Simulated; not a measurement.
**TiCl (sextet): B2PLYP, RPA-PBE over vertical spin and charge gaps, def2-SVP**

Aim: run TiCl (sextet) with these functionals over vertical spin and charge gaps, and hold them against the top wave-function level at the same points.

The runs use an electronic-structure code, Gaussian basis; def2-SVP, all electrons in the functionals, frozen cores in the correlation of double hybrids and RPA.

The runs, in order: B2PLYP, RPA-PBE, at charge 0, sextet; charge 0, quartet; charge 0, octet; charge 1, quintet; charge 1, septet.

36 further runs of the same task are left out: 11 for a known fault of the program, 12 that didn't finish, 13 set aside as unsound or not needed. Runs told in other sessions of the task aren't counted.

## Step 1: The geometry

The geometry is a PBE0/def2-TZVP stationary point (not a proven minimum).

2 atoms, charge 0, spin multiplicity 6.

Atoms are counted from 1 here; the program's logs count them from 0.

No contacts short enough for the rule that draws bonds.

No dispersion term is added.

The geometry shown and the zero of energy belong to the point charge 0, sextet. The yardstick, UCCSD(T), and other wave-function levels (R restricted, U unrestricted, valence and pair active spaces) come from earlier runs.

## Step 2: B2PLYP, charge 0, sextet

The input, in.yaml:

```yaml
crystal:
  periodic: [false, false, false]
  atoms:
    - {symbol: Ti, position_ang: [0.000000, 0.000000, 0.000000]}
    - {symbol: Cl, position_ang: [0.000000, 0.000000, 3.280600]}
basis:
  gaussian: {orbitals: def2-SVP}
magnetization: {spin_polarized: true, initial_magnetization: 5}
hamiltonian: {xc: {name: B2PLYP}}
correlation: {electrons: outside_noble_gas}
```

Started as:

```console
$ dft run in.yaml --threads 1 --pin off --events-out ev --progress --plain --max-ram 2393MiB
```

Standard output:

```text
Functional definition: B2PLYP
  name "B2PLYP"
  cite "Grimme, J. Chem. Phys. 124, 034108 (2006) doi:10.1063/1.2148954"
  cite "Becke, Phys. Rev. A 38, 3098 (1988) doi:10.1103/PhysRevA.38.3098"
  cite "Lee, Yang & Parr, Phys. Rev. B 37, 785 (1988) doi:10.1103/PhysRevB.37.785"
  parameter a = 0.53
  parameter c = 0.27
  exchange = (1 - a)*b88_x + a*exact_x
  correlation = (1 - c)*lyp_c + c*(mp2_os + mp2_ss)
510 factors; integrals over basis functions are off by at most 2.7e-4 eV
mean field evaluation 1: about -35611.3922 eV, gradient 1.5e1 eV
mean field evaluation 2: about -35611.4171 eV, gradient 1.5e1 eV
mean field evaluation 4: about -35613.2430 eV, gradient 1.0e0 eV
mean field evaluation 8: about -35613.2632 eV, gradient 6.3e-2 eV
mean field evaluation 16: about -35613.2639 eV, gradient 5.6e-3 eV
mean field evaluation 32: about -35613.2639 eV, gradient 1.8e-3 eV
mean field evaluation 64: about -35613.2639 eV, gradient 2.3e-6 eV
mean field evaluation 96: about -35613.2637 eV, gradient 1.8e-1 eV
mean field evaluation 128: about -35613.2236 eV, gradient 2.5e0 eV
mean field evaluation 160: about -35613.2467 eV, gradient 1.2e-1 eV
mean field -35613.26392995 eV, -1308.7633098884 hartree, gradient 4.8e-11 eV, S^2 8.753977; 12 other end points of the search recorded, 0 dependent functions left out
14 core orbitals not correlated: weight in the atoms' cores, before any rotation towards them, 0.999 or more for the frozen orbitals, at most 0.000 for the correlated occupied ones
reference -35613.26405983 eV, -1308.7633146613 hartree; 8, 3 occupied and 27, 32 virtual orbitals, 510 factors
second order -4.31964132 eV of doubles, -0.00000000 eV of singles
Total energy: -35614.43036298 eV, -1308.8061755117 hartree
```

It took 55 s on 1 thread of Intel Xeon Platinum 8488C, shared host.

From the report: ⟨S²⟩ of the determinant 8.754 (pure sextet: 8.75).

## Step 3: B2PLYP, charge 0, quartet

in.yaml, as its differences from that of step 2:

```diff
@@ -7,3 +7,3 @@
   gaussian: {orbitals: def2-SVP}
-magnetization: {spin_polarized: true, initial_magnetization: 5}
+magnetization: {spin_polarized: true, initial_magnetization: 3}
 hamiltonian: {xc: {name: B2PLYP}}
```

Same command.

Standard output:

```text
Functional definition: B2PLYP
  name "B2PLYP"
  cite "Grimme, J. Chem. Phys. 124, 034108 (2006) doi:10.1063/1.2148954"
  cite "Becke, Phys. Rev. A 38, 3098 (1988) doi:10.1103/PhysRevA.38.3098"
  cite "Lee, Yang & Parr, Phys. Rev. B 37, 785 (1988) doi:10.1103/PhysRevB.37.785"
  parameter a = 0.53
  parameter c = 0.27
  exchange = (1 - a)*b88_x + a*exact_x
  correlation = (1 - c)*lyp_c + c*(mp2_os + mp2_ss)
510 factors; integrals over basis functions are off by at most 2.7e-4 eV
mean field evaluation 1: about -35613.8283 eV, gradient 1.5e1 eV
mean field evaluation 2: about -35613.8452 eV, gradient 1.5e1 eV
mean field evaluation 4: about -35615.6162 eV, gradient 2.9e0 eV
mean field evaluation 8: about -35615.8580 eV, gradient 6.7e-1 eV
mean field evaluation 16: about -35615.9324 eV, gradient 1.5e-2 eV
mean field evaluation 32: about -35615.9324 eV, gradient 1.3e-5 eV
mean field evaluation 64: about -35615.8957 eV, gradient 1.4e-1 eV
mean field evaluation 96: about -35615.9545 eV, gradient 4.3e-2 eV
mean field evaluation 128: about -35562.8482 eV, gradient 4.6e1 eV
mean field -35615.95717524 eV, -1308.8622848274 hartree, gradient 2.8e-7 eV, S^2 3.753196; 8 other end points of the search recorded, 0 dependent functions left out
14 core orbitals not correlated: weight in the atoms' cores, before any rotation towards them, 1.000 or more for the frozen orbitals, at most 0.000 for the correlated occupied ones
reference -35615.95729992 eV, -1308.8622894090 hartree; 7, 4 occupied and 28, 31 virtual orbitals, 510 factors
second order -5.01487464 eV of doubles, -0.00000000 eV of singles
Total energy: -35617.31131607 eV, -1308.9120485849 hartree
```

It took 20 s on 1 thread of Intel Xeon Platinum 8488C, shared host.

From the report: ⟨S²⟩ of the determinant 3.753 (pure quartet: 3.75).

From charge 0, sextet: -66.4 kcal/mol.

## Step 4: B2PLYP, charge 0, octet

in.yaml, as its differences from that of step 3:

```diff
@@ -7,3 +7,3 @@
   gaussian: {orbitals: def2-SVP}
-magnetization: {spin_polarized: true, initial_magnetization: 3}
+magnetization: {spin_polarized: true, initial_magnetization: 7}
 hamiltonian: {xc: {name: B2PLYP}}
```

Same command.

Standard output:

```text
Functional definition: B2PLYP
  name "B2PLYP"
  cite "Grimme, J. Chem. Phys. 124, 034108 (2006) doi:10.1063/1.2148954"
  cite "Becke, Phys. Rev. A 38, 3098 (1988) doi:10.1103/PhysRevA.38.3098"
  cite "Lee, Yang & Parr, Phys. Rev. B 37, 785 (1988) doi:10.1103/PhysRevB.37.785"
  parameter a = 0.53
  parameter c = 0.27
  exchange = (1 - a)*b88_x + a*exact_x
  correlation = (1 - c)*lyp_c + c*(mp2_os + mp2_ss)
515 factors; integrals over basis functions are off by at most 2.1e-4 eV
mean field evaluation 1: about -35587.4578 eV, gradient 3.9e1 eV
mean field evaluation 2: about -35587.4919 eV, gradient 3.9e1 eV
mean field evaluation 4: about -35598.4468 eV, gradient 1.3e1 eV
mean field evaluation 8: about -35600.1473 eV, gradient 1.3e0 eV
mean field evaluation 16: about -35601.7293 eV, gradient 1.7e-1 eV
mean field evaluation 32: about -35601.9616 eV, gradient 2.1e-4 eV
mean field evaluation 64: about -35599.7418 eV, gradient 1.2e0 eV
mean field evaluation 96: about -35601.9173 eV, gradient 2.6e0 eV
mean field evaluation 128: about -35601.9616 eV, gradient 5.4e-6 eV
mean field evaluation 160: about -35601.9598 eV, gradient 4.6e-2 eV
mean field evaluation 192: about -35595.2605 eV, gradient 2.0e1 eV
mean field evaluation 224: about -35599.5267 eV, gradient 2.3e0 eV
mean field evaluation 256: about -35601.8900 eV, gradient 1.1e0 eV
a density is far from that of the atoms, so the factors are made again for it
539 factors; integrals over basis functions are off by at most 1.6e-4 eV
mean field evaluation 288: about -35587.4919 eV, gradient 3.9e1 eV
mean field evaluation 320: about -35601.9615 eV, gradient 1.7e-4 eV
mean field evaluation 352: about -35601.9606 eV, gradient 6.2e-2 eV
mean field evaluation 384: about -35601.9615 eV, gradient 1.2e-5 eV
mean field evaluation 416: about -35601.9530 eV, gradient 1.1e0 eV
mean field evaluation 448: about -35595.9636 eV, gradient 1.9e1 eV
mean field evaluation 480: about -35599.9322 eV, gradient 2.8e0 eV
mean field evaluation 512: about -35601.3968 eV, gradient 1.0e0 eV
mean field evaluation 544: about -35601.9615 eV, gradient 1.5e-11 eV
mean field -35601.96149213 eV, -1308.3479529594 hartree, gradient 1.5e-11 eV, S^2 15.754416; 11 other end points of the search recorded, 0 dependent functions left out
14 core orbitals not correlated: weight in the atoms' cores, before any rotation towards them, 0.999 or more for the frozen orbitals, at most 0.000 for the correlated occupied ones
reference -35601.96161942 eV, -1308.3479576374 hartree; 9, 2 occupied and 26, 33 virtual orbitals, 539 factors
second order -3.83643604 eV of doubles, -0.00000000 eV of singles
Total energy: -35602.99745715 eV, -1308.3860239718 hartree
```

Run time: 2.4 min. Hardware: 1 thread of Intel Xeon Platinum 8488C, shared host.

From the report: ⟨S²⟩ of the determinant 15.754 (pure octet: 15.75).

From charge 0, sextet: +263.6 kcal/mol.

## Step 5: B2PLYP, charge 1, quintet

in.yaml, as its differences from that of step 4:

```diff
@@ -7,3 +7,4 @@
   gaussian: {orbitals: def2-SVP}
-magnetization: {spin_polarized: true, initial_magnetization: 7}
+total_charge: 1
+magnetization: {spin_polarized: true, initial_magnetization: 4}
 hamiltonian: {xc: {name: B2PLYP}}
```

Same command.

Standard output:

```text
Functional definition: B2PLYP
  name "B2PLYP"
  cite "Grimme, J. Chem. Phys. 124, 034108 (2006) doi:10.1063/1.2148954"
  cite "Becke, Phys. Rev. A 38, 3098 (1988) doi:10.1103/PhysRevA.38.3098"
  cite "Lee, Yang & Parr, Phys. Rev. B 37, 785 (1988) doi:10.1103/PhysRevB.37.785"
  parameter a = 0.53
  parameter c = 0.27
  exchange = (1 - a)*b88_x + a*exact_x
  correlation = (1 - c)*lyp_c + c*(mp2_os + mp2_ss)
508 factors; integrals over basis functions are off by at most 2.7e-4 eV
mean field evaluation 1: about -35605.9981 eV, gradient 1.4e1 eV
mean field evaluation 2: about -35606.0450 eV, gradient 1.4e1 eV
mean field evaluation 4: about -35607.2350 eV, gradient 1.4e0 eV
mean field evaluation 8: about -35606.9969 eV, gradient 1.6e0 eV
mean field evaluation 16: about -35608.1548 eV, gradient 5.8e-6 eV
mean field evaluation 32: about -35608.1840 eV, gradient 4.2e-3 eV
mean field evaluation 64: about -35608.1840 eV, gradient 1.5e-2 eV
mean field evaluation 96: about -35608.1316 eV, gradient 2.1e0 eV
mean field -35608.18397902 eV, -1308.5766251352 hartree, gradient 1.3e-9 eV, S^2 6.004180; 8 other end points of the search recorded, 0 dependent functions left out
14 core orbitals not correlated: weight in the atoms' cores, before any rotation towards them, 1.000 or more for the frozen orbitals, at most 0.000 for the correlated occupied ones
reference -35608.18410315 eV, -1308.5766296966 hartree; 7, 3 occupied and 28, 32 virtual orbitals, 508 factors
second order -4.04731125 eV of doubles, -0.00000000 eV of singles
Total energy: -35609.27687718 eV, -1308.6167884017 hartree
```

Wall time 44 s (1 thread of Intel Xeon Platinum 8488C, shared host).

From the report: ⟨S²⟩ of the determinant 6.004 (pure quintet: 6.00).

From charge 0, sextet: +118.8 kcal/mol.

## Step 6: B2PLYP, charge 1, septet

in.yaml, as its differences from that of step 5:

```diff
@@ -8,3 +8,3 @@
 total_charge: 1
-magnetization: {spin_polarized: true, initial_magnetization: 4}
+magnetization: {spin_polarized: true, initial_magnetization: 6}
 hamiltonian: {xc: {name: B2PLYP}}
```

The command is unchanged.

Standard output:

```text
Functional definition: B2PLYP
  name "B2PLYP"
  cite "Grimme, J. Chem. Phys. 124, 034108 (2006) doi:10.1063/1.2148954"
  cite "Becke, Phys. Rev. A 38, 3098 (1988) doi:10.1103/PhysRevA.38.3098"
  cite "Lee, Yang & Parr, Phys. Rev. B 37, 785 (1988) doi:10.1103/PhysRevB.37.785"
  parameter a = 0.53
  parameter c = 0.27
  exchange = (1 - a)*b88_x + a*exact_x
  correlation = (1 - c)*lyp_c + c*(mp2_os + mp2_ss)
510 factors; integrals over basis functions are off by at most 2.7e-4 eV
mean field evaluation 1: about -35597.2859 eV, gradient 1.9e1 eV
mean field evaluation 2: about -35597.3467 eV, gradient 1.9e1 eV
mean field evaluation 4: about -35599.8924 eV, gradient 9.3e-1 eV
mean field evaluation 8: about -35599.9164 eV, gradient 1.1e-1 eV
mean field evaluation 16: about -35600.5965 eV, gradient 5.4e0 eV
mean field evaluation 32: about -35600.7043 eV, gradient 8.3e-2 eV
mean field evaluation 64: about -35600.7005 eV, gradient 9.1e-1 eV
mean field evaluation 96: about -35600.7053 eV, gradient 5.6e-2 eV
mean field evaluation 128: about -35600.7054 eV, gradient 3.9e-2 eV
mean field evaluation 160: about -35600.7062 eV, gradient 5.7e-3 eV
mean field -35600.70622696 eV, -1308.3018228154 hartree, gradient 1.6e-6 eV, S^2 12.004335; 9 other end points of the search recorded, 0 dependent functions left out
14 core orbitals not correlated: weight in the atoms' cores, before any rotation towards them, 0.999 or more for the frozen orbitals, at most 0.000 for the correlated occupied ones
reference -35600.70636016 eV, -1308.3018277106 hartree; 8, 2 occupied and 27, 33 virtual orbitals, 510 factors
second order -3.71646470 eV of doubles, -0.00000000 eV of singles
Total energy: -35601.70980563 eV, -1308.3387036514 hartree
```

It took 38 s on 1 thread of Intel Xeon Platinum 8488C, shared host.

From the report: ⟨S²⟩ of the determinant 12.004 (pure septet: 12.00).

From charge 0, sextet: +293.3 kcal/mol.

## Step 7: RPA-PBE, charge 0, sextet

The input, in.yaml:

```yaml
crystal:
  periodic: [false, false, false]
  atoms:
    - {symbol: Ti, position_ang: [0.000000, 0.000000, 0.000000]}
    - {symbol: Cl, position_ang: [0.000000, 0.000000, 3.280600]}
basis:
  gaussian: {orbitals: def2-SVP}
magnetization: {spin_polarized: true, initial_magnetization: 5}
hamiltonian: {xc: {name: PBE}}
correlation: {method: rpa, electrons: outside_noble_gas}
```

Same command.

Standard output:

```text
Functional definition: PBE
  name "PBE"
  cite "Perdew, Burke & Ernzerhof, Phys. Rev. Lett. 77, 3865 (1996) doi:10.1103/PhysRevLett.77.3865"
  parent pbe
  parameter kappa = 0.804
  parameter beta = 0.06672455060314922
  exchange = pbe_x(kappa = kappa, mu = beta*pi^2/3)
  correlation = pbe_c(beta = beta)
510 factors; integrals over basis functions are off by at most 2.7e-4 eV
mean field evaluation 1: about -35599.7868 eV, gradient 3.9e1 eV
mean field evaluation 2: about -35599.7831 eV, gradient 3.9e1 eV
mean field evaluation 4: about -35613.6751 eV, gradient 3.5e0 eV
mean field evaluation 8: about -35613.7754 eV, gradient 1.7e-1 eV
mean field evaluation 16: about -35613.7756 eV, gradient 7.8e-6 eV
mean field evaluation 32: about -35613.7757 eV, gradient 6.4e-6 eV
mean field evaluation 64: about -35613.5638 eV, gradient 1.0e-1 eV
mean field evaluation 96: about -35613.7675 eV, gradient 1.8e-1 eV
mean field evaluation 128: about -35613.7523 eV, gradient 8.4e-3 eV
mean field evaluation 160: about -35613.7753 eV, gradient 7.9e-2 eV
mean field evaluation 192: about -35613.7756 eV, gradient 7.6e-5 eV
mean field evaluation 224: about -35610.4587 eV, gradient 1.1e1 eV
mean field evaluation 256: about -35613.7621 eV, gradient 1.4e-1 eV
mean field evaluation 288: about -35613.5429 eV, gradient 1.4e0 eV
mean field evaluation 320: about -35613.7523 eV, gradient 6.5e-6 eV
mean field evaluation 352: about -35613.7757 eV, gradient 1.7e-10 eV
mean field -35613.77565797 eV, -1308.7821155462 hartree, gradient 1.7e-10 eV, S^2 8.751881; 20 other end points of the search recorded, 0 dependent functions left out
14 core orbitals not correlated: weight in the atoms' cores, before any rotation towards them, 1.000 or more for the frozen orbitals, at most 0.000 for the correlated occupied ones
reference -35580.54526414 eV, -1307.5609210975 hartree; 8, 3 occupied and 27, 32 virtual orbitals, 510 factors
Total energy: -35588.41339628 eV, -1307.8500696204 hartree
```

It took 47 s on 1 thread of Intel Xeon Platinum 8488C, shared host.

From the report: ⟨S²⟩ of the determinant 8.752 (pure sextet: 8.75).

(Continued in part 2 of 2.)
